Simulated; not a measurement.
# C4H2Cl2Ti: a spread of methods and bases, part 2 of 2

Gaussian basis; the settings change from run to run.

## 6. rPW86-PBE/aug-pcseg-2

Options: atoms shaken by 0.08 Å, a grid of angular degree 47, the search for lower states set to off.

in.yaml reads:

```yaml
crystal:
  periodic: [false, false, false]
  atoms:
    - {symbol: C, position_ang: [0.478258, -2.401835, 1.212178]}
    - {symbol: C, position_ang: [0.266804, -1.500278, 0.434712]}
    - {symbol: Ti, position_ang: [0.179887, -0.145366, -0.984958]}
    - {symbol: Cl, position_ang: [-1.337022, -0.736826, -2.213888]}
    - {symbol: Cl, position_ang: [2.165838, 0.154322, -1.983602]}
    - {symbol: C, position_ang: [-0.402011, 1.559327, 0.007544]}
    - {symbol: C, position_ang: [-0.754566, 2.729154, 0.530118]}
    - {symbol: H, position_ang: [0.736599, -3.252318, 1.877980]}
    - {symbol: H, position_ang: [-1.057927, 3.464097, 1.073460]}
basis:
  gaussian: {orbitals: aug-pcseg-2, final_grid: {core_spheres: 20, valence_spheres: 16, degree: 47}}
hamiltonian: {xc: {name: rPW86-PBE}}
scf: {lower_state_search: off}
```

Launch:

```console
dft run in.yaml --threads 4 --pin off --events-out ev --progress --plain --max-ram 11315MiB
```

What it wrote:

```text
Functional definition: rPW86-PBE
  name "rPW86-PBE"
  cite "Murray, Lee & Langreth, J. Chem. Theory Comput. 5, 2754 (2009) doi:10.1021/ct900365q"
  cite "Perdew, Burke & Ernzerhof, Phys. Rev. Lett. 77, 3865 (1996) doi:10.1103/PhysRevLett.77.3865"
  parent pbe
  exchange = rpw86_x
  correlation = pbe_c
these checks for a lower state are left out or cut short: stability, starts, cluster_reference, orbital_swaps, neighbouring_geometries, increment
2053 factors; their error is unknown
mean field evaluation 1: about -52364.9132 eV, gradient 9.7e1 eV
mean field evaluation 2: about -52084.9062 eV, gradient 2.6e2 eV
mean field evaluation 4: about -52377.4204 eV, gradient 6.9e1 eV
mean field evaluation 8: about -52389.4087 eV, gradient 3.8e0 eV
mean field evaluation 16: about -52389.3757 eV, gradient 8.6e-2 eV
mean field -52389.37568421 eV, -1925.2740456003 hartree, gradient 1.9e-6 eV, S^2 0.000000; 0 other end points of the search recorded, 0 dependent functions left out
reference -52389.37587189 eV, -1925.2740524977 hartree; 41, 41 occupied and 370, 370 virtual orbitals, 2053 factors
Total energy: -52389.37587189 eV, -1925.2740524977 hartree
Checks for a lower state left out: stability, starts, cluster_reference, orbital_swaps, neighbouring_geometries, increment
```

Wall time 9 s (4 threads of Arm Neoverse V2, shared host); peak memory 1 GiB.

## 7. PBE-QIDH/cc-pVDZ

Options: high accuracy, the search for lower states set to off.

in.yaml reads:

```yaml
crystal:
  periodic: [false, false, false]
  atoms:
    - {symbol: C, position_ang: [0.468434, -2.395744, 1.236529]}
    - {symbol: C, position_ang: [0.347624, -1.531062, 0.390525]}
    - {symbol: Ti, position_ang: [0.151832, -0.100806, -0.988744]}
    - {symbol: Cl, position_ang: [-1.419529, -0.657446, -2.372931]}
    - {symbol: Cl, position_ang: [2.066616, 0.227547, -1.948294]}
    - {symbol: C, position_ang: [-0.387288, 1.558124, -0.017317]}
    - {symbol: C, position_ang: [-0.713224, 2.562691, 0.584851]}
    - {symbol: H, position_ang: [0.573340, -3.152688, 1.981754]}
    - {symbol: H, position_ang: [-0.999304, 3.442986, 1.116424]}
basis:
  gaussian: {orbitals: cc-pVDZ}
hamiltonian: {xc: {name: PBE-QIDH}}
accuracy: high
scf: {lower_state_search: off}
output: {forces: true}
```

The command is unchanged.

What it wrote:

```text
Functional definition: PBE-QIDH
  name "PBE-QIDH"
  cite "Brémond, Sancho-García, Pérez-Jiménez & Adamo, J. Chem. Phys. 141, 031101 (2014) doi:10.1063/1.4890314"
  cite "Perdew, Burke & Ernzerhof, Phys. Rev. Lett. 77, 3865 (1996) doi:10.1103/PhysRevLett.77.3865"
  parameter a = 3^(-1/3)
  parameter c = 1/3
  exchange = (1 - a)*pbe_x + a*exact_x
  correlation = (1 - c)*pbe_c + c*(mp2_os + mp2_ss)
these checks for a lower state are left out or cut short: starts, cluster_reference, orbital_swaps, neighbouring_geometries, increment
3249 factors; integrals over basis functions are off by at most 4.0e-9 eV
mean field evaluation 1: about -52292.6138 eV, gradient 4.8e1 eV
mean field evaluation 2: about -52292.8101 eV, gradient 4.8e1 eV
mean field evaluation 4: about -52298.8825 eV, gradient 1.6e1 eV
mean field evaluation 8: about -52299.5690 eV, gradient 5.0e-1 eV
mean field evaluation 16: about -52299.5803 eV, gradient 6.3e-4 eV
mean field -52299.58033376 eV, -1921.9741273369 hartree, gradient 8.4e-8 eV, S^2 0.000000; 0 other end points of the search recorded, 0 dependent functions left out
19 core orbitals not correlated: weight in the atoms' cores, before any rotation towards them, 1.000 or more for the frozen orbitals, at most 0.000 for the correlated occupied ones
reference -52299.58033576 eV, -1921.9741274106 hartree; 22, 22 occupied and 104, 104 virtual orbitals, 3249 factors
second order -35.81929595 eV of doubles, -0.00000000 eV of singles
the calculation of the forces begins
mean field evaluation 32: about -52299.5803 eV, gradient 8.4e-8 eV
Total energy: -52311.52010108 eV, -1922.4129056929 hartree
Atom 0 at     0.468434    -2.395744     1.236529 Å, force     0.149083    -1.099422     1.081410 eV/Å
Atom 1 at     0.347624    -1.531062     0.390525 Å, force    -0.206209     1.538974    -1.525766 eV/Å
Atom 2 at     0.151832    -0.100806    -0.988744 Å, force    -0.065986     0.042543     0.434251 eV/Å
Atom 3 at    -1.419529    -0.657446    -2.372931 Å, force     0.040699     0.013562     0.028962 eV/Å
Atom 4 at     2.066616     0.227547    -1.948294 Å, force    -0.047594    -0.008670     0.017636 eV/Å
Atom 5 at    -0.387288     1.558124    -0.017317 Å, force     0.586654    -1.793071    -1.086299 eV/Å
Atom 6 at    -0.713224     2.562691     0.584851 Å, force    -0.416865     1.278947     0.768639 eV/Å
Atom 7 at     0.573340    -3.152688     1.981754 Å, force     0.023253    -0.166183     0.164045 eV/Å
Atom 8 at    -0.999304     3.442986     1.116424 Å, force    -0.063035     0.193320     0.117123 eV/Å
Dipole moment:    -0.063036     0.042892     0.442949 e Å
Checks for a lower state left out: starts, cluster_reference, orbital_swaps, neighbouring_geometries, increment
```

It took 45 s on 4 threads of Arm Neoverse V2, shared host; peak memory 0.93 GiB.

Largest force 2.177 eV/Å, dipole 2.16 D.

## 8. r2SCAN/6-31G*

This run has charge +1, multiplicity 2, atoms shaken by 0.03 Å, D4 dispersion.

in.yaml reads:

```yaml
crystal:
  periodic: [false, false, false]
  atoms:
    - {symbol: C, position_ang: [0.470686, -2.427770, 1.278596]}
    - {symbol: C, position_ang: [0.367932, -1.552455, 0.383652]}
    - {symbol: Ti, position_ang: [0.181305, -0.089935, -0.959118]}
    - {symbol: Cl, position_ang: [-1.411660, -0.670709, -2.343598]}
    - {symbol: Cl, position_ang: [2.037546, 0.253255, -1.947144]}
    - {symbol: C, position_ang: [-0.390350, 1.577843, -0.046989]}
    - {symbol: C, position_ang: [-0.739329, 2.540101, 0.547234]}
    - {symbol: H, position_ang: [0.548743, -3.169960, 1.981799]}
    - {symbol: H, position_ang: [-0.924069, 3.394661, 1.138747]}
basis:
  gaussian: {orbitals: "6-31G*"}
total_charge: 1
magnetization: {spin_polarized: true, initial_magnetization: 1}
hamiltonian: {xc: {name: r2SCAN}, dispersion: d4}
```

The command is unchanged.

What it wrote:

```text
Functional definition: r2SCAN
  name "r2SCAN"
  cite "Furness, Kaplan, Ning, Perdew & Sun, J. Phys. Chem. Lett. 11, 8208 (2020) doi:10.1021/acs.jpclett.0c02405"
  cite "Furness, Kaplan, Ning, Perdew & Sun, J. Phys. Chem. Lett. 11, 9248 (2020) doi:10.1021/acs.jpclett.0c03077"
  parent r2scan
  parameter k0 = 0.174
  parameter k1 = 0.065
  parameter a1 = 4.9479
  exchange = r2scan_x(k0 = k0, k1 = k1, a1 = a1)
  correlation = r2scan_c
1588 factors; their error is unknown
mean field evaluation 1: about -52307.5430 eV, gradient 5.1e1 eV
mean field evaluation 2: about -51826.3437 eV, gradient 3.1e2 eV
mean field evaluation 4: about -52257.0621 eV, gradient 1.3e2 eV
mean field evaluation 8: about -52323.3929 eV, gradient 2.1e-1 eV
mean field evaluation 16: about -52323.4696 eV, gradient 1.1e-1 eV
mean field evaluation 32: about -52321.7528 eV, gradient 1.2e1 eV
mean field evaluation 64: about -52323.4199 eV, gradient 7.9e-2 eV
mean field -52323.46994887 eV, -1922.8520544992 hartree, gradient 5.1e-6 eV, S^2 0.772347; 8 other end points of the search recorded, 0 dependent functions left out
reference -52323.46997982 eV, -1922.8520556367 hartree; 41, 40 occupied and 97, 98 virtual orbitals, 1588 factors
Total energy: -52323.54275961 eV, -1922.8547302444 hartree
```

It took 48 s on 4 threads of Arm Neoverse V2, shared host; peak memory 0.53 GiB.

⟨S²⟩ 0.772.

## 9. B97/cc-pVTZ

Options: multiplicity 3.

in.yaml reads:

```yaml
crystal:
  periodic: [false, false, false]
  atoms:
    - {symbol: C, position_ang: [0.468434, -2.395744, 1.236529]}
    - {symbol: C, position_ang: [0.347624, -1.531062, 0.390525]}
    - {symbol: Ti, position_ang: [0.151832, -0.100806, -0.988744]}
    - {symbol: Cl, position_ang: [-1.419529, -0.657446, -2.372931]}
    - {symbol: Cl, position_ang: [2.066616, 0.227547, -1.948294]}
    - {symbol: C, position_ang: [-0.387288, 1.558124, -0.017317]}
    - {symbol: C, position_ang: [-0.713224, 2.562691, 0.584851]}
    - {symbol: H, position_ang: [0.573340, -3.152688, 1.981754]}
    - {symbol: H, position_ang: [-0.999304, 3.442986, 1.116424]}
basis:
  gaussian: {orbitals: cc-pVTZ}
magnetization: {spin_polarized: true, initial_magnetization: 2}
hamiltonian: {xc: {name: B97}}
output: {forces: true}
```

Launched as before.

What it wrote:

```text
Functional definition: B97
  name "B97"
  cite "Becke, J. Chem. Phys. 107, 8554 (1997) doi:10.1063/1.475007"
  parameter cx = 0.1943
  parameter cx0 = 0.8094
  parameter cx1 = 0.5073
  parameter cx2 = 0.7481
  parameter css0 = 0.1737
  parameter css1 = 2.3487
  parameter css2 = -2.4868
  parameter cos0 = 0.9454
  parameter cos1 = 0.7471
  parameter cos2 = -4.5961
  exchange = spin_sum(e_x_unif_s*poly(b97_u_x, cx0, cx1, cx2)) + cx*exact_x
  correlation = spin_sum(e_c_pw_same_spin*poly(b97_u_same, css0, css1, css2))
      + integral(e_c_pw_opposite_spin*poly(b97_u_opposite, cos0, cos1, cos2))
1931 factors; their error is unknown
mean field evaluation 1: about -52317.1069 eV, gradient 5.3e1 eV
mean field evaluation 2: about -52251.9248 eV, gradient 1.2e2 eV
mean field evaluation 4: about -52328.0458 eV, gradient 3.7e1 eV
mean field evaluation 8: about -52333.6443 eV, gradient 5.1e-1 eV
mean field evaluation 16: about -52333.8603 eV, gradient 7.3e-3 eV
mean field evaluation 32: about -52333.8603 eV, gradient 5.9e-5 eV
mean field evaluation 64: about -52333.7142 eV, gradient 2.2e0 eV
mean field evaluation 96: about -52333.7242 eV, gradient 3.3e0 eV
mean field -52333.86034626 eV, -1923.2338945604 hartree, gradient 5.6e-6 eV, S^2 2.010036; 10 other end points of the search recorded, 0 dependent functions left out
the calculation of the forces begins
reference -52333.86038846 eV, -1923.2338961111 hartree; 42, 40 occupied and 242, 244 virtual orbitals, 1931 factors
Total energy: -52333.86038846 eV, -1923.2338961111 hartree
Atom 0 at     0.468434    -2.395744     1.236529 Å, force     0.300165    -2.155869     2.099546 eV/Å
Atom 1 at     0.347624    -1.531062     0.390525 Å, force    -0.281822     1.414598    -0.689041 eV/Å
Atom 2 at     0.151832    -0.100806    -0.988744 Å, force     0.219033    -0.148019    -1.524868 eV/Å
Atom 3 at    -1.419529    -0.657446    -2.372931 Å, force    -0.975104    -0.314332    -0.623645 eV/Å
Atom 4 at     2.066616     0.227547    -1.948294 Å, force     1.121623     0.217977    -0.368897 eV/Å
Atom 5 at    -0.387288     1.558124    -0.017317 Å, force     0.417088    -1.510908    -0.305976 eV/Å
Atom 6 at    -0.713224     2.562691     0.584851 Å, force    -0.811783     2.504015     1.489072 eV/Å
Atom 7 at     0.573340    -3.152688     1.981754 Å, force     0.008797    -0.017474    -0.036335 eV/Å
Atom 8 at    -0.999304     3.442986     1.116424 Å, force     0.002004     0.010013    -0.039856 eV/Å
Dipole moment:    -0.130969     0.088423     0.910670 e Å
```

Wall time 4.1 min (4 threads of Arm Neoverse V2, shared host); peak memory 2.4 GiB.

Largest force 3.024 eV/Å, dipole 4.44 D, ⟨S²⟩ 2.010.

## 10. All runs side by side

```tsv
level	charge	multiplicity	geometry	functions	energy (eV)	time
B3LYP5/aug-pcseg-2	0	3	relaxed	411	-52334.365	4.6 min
HSE06/def2-TZVPP	0	1	shaken	300	-52318.292	42 s
PBE/aug-pcseg-2	0	1	shaken	411	-52321.194	13 s
BHLYP/cc-pVTZ-DK	1	2	shaken	284	-52526.435	82 s
rPW86-PBE/aug-pcseg-2	0	1	shaken	411	-52389.376	9 s
PBE-QIDH/cc-pVDZ	0	1	relaxed	145	-52311.520	45 s
r2SCAN/6-31G*	1	2	shaken	138	-52323.543	48 s
B97/cc-pVTZ	0	3	relaxed	284	-52333.860	4.1 min
```

## 11. What came out

What follows sums up all 2 parts.

```
quantity                        value
    runs                            8
quickest   rPW86-PBE/aug-pcseg-2, 9 s
 slowest  B3LYP5/aug-pcseg-2, 4.6 min
```

In words: The runs differ in state or geometry as well as level, so their energies can't be set against each other. Run time spans a factor of 30, from rPW86-PBE/aug-pcseg-2 to B3LYP5/aug-pcseg-2. The jobs differ in tasks and options as well as level. At the PBE0-D4/def2-TZVP geometry and in the same state, the sound runs without point charges leave forces up to 2.18 eV/Å (PBE-QIDH/cc-pVDZ), against 21.9 eV/Å where the atoms were moved.
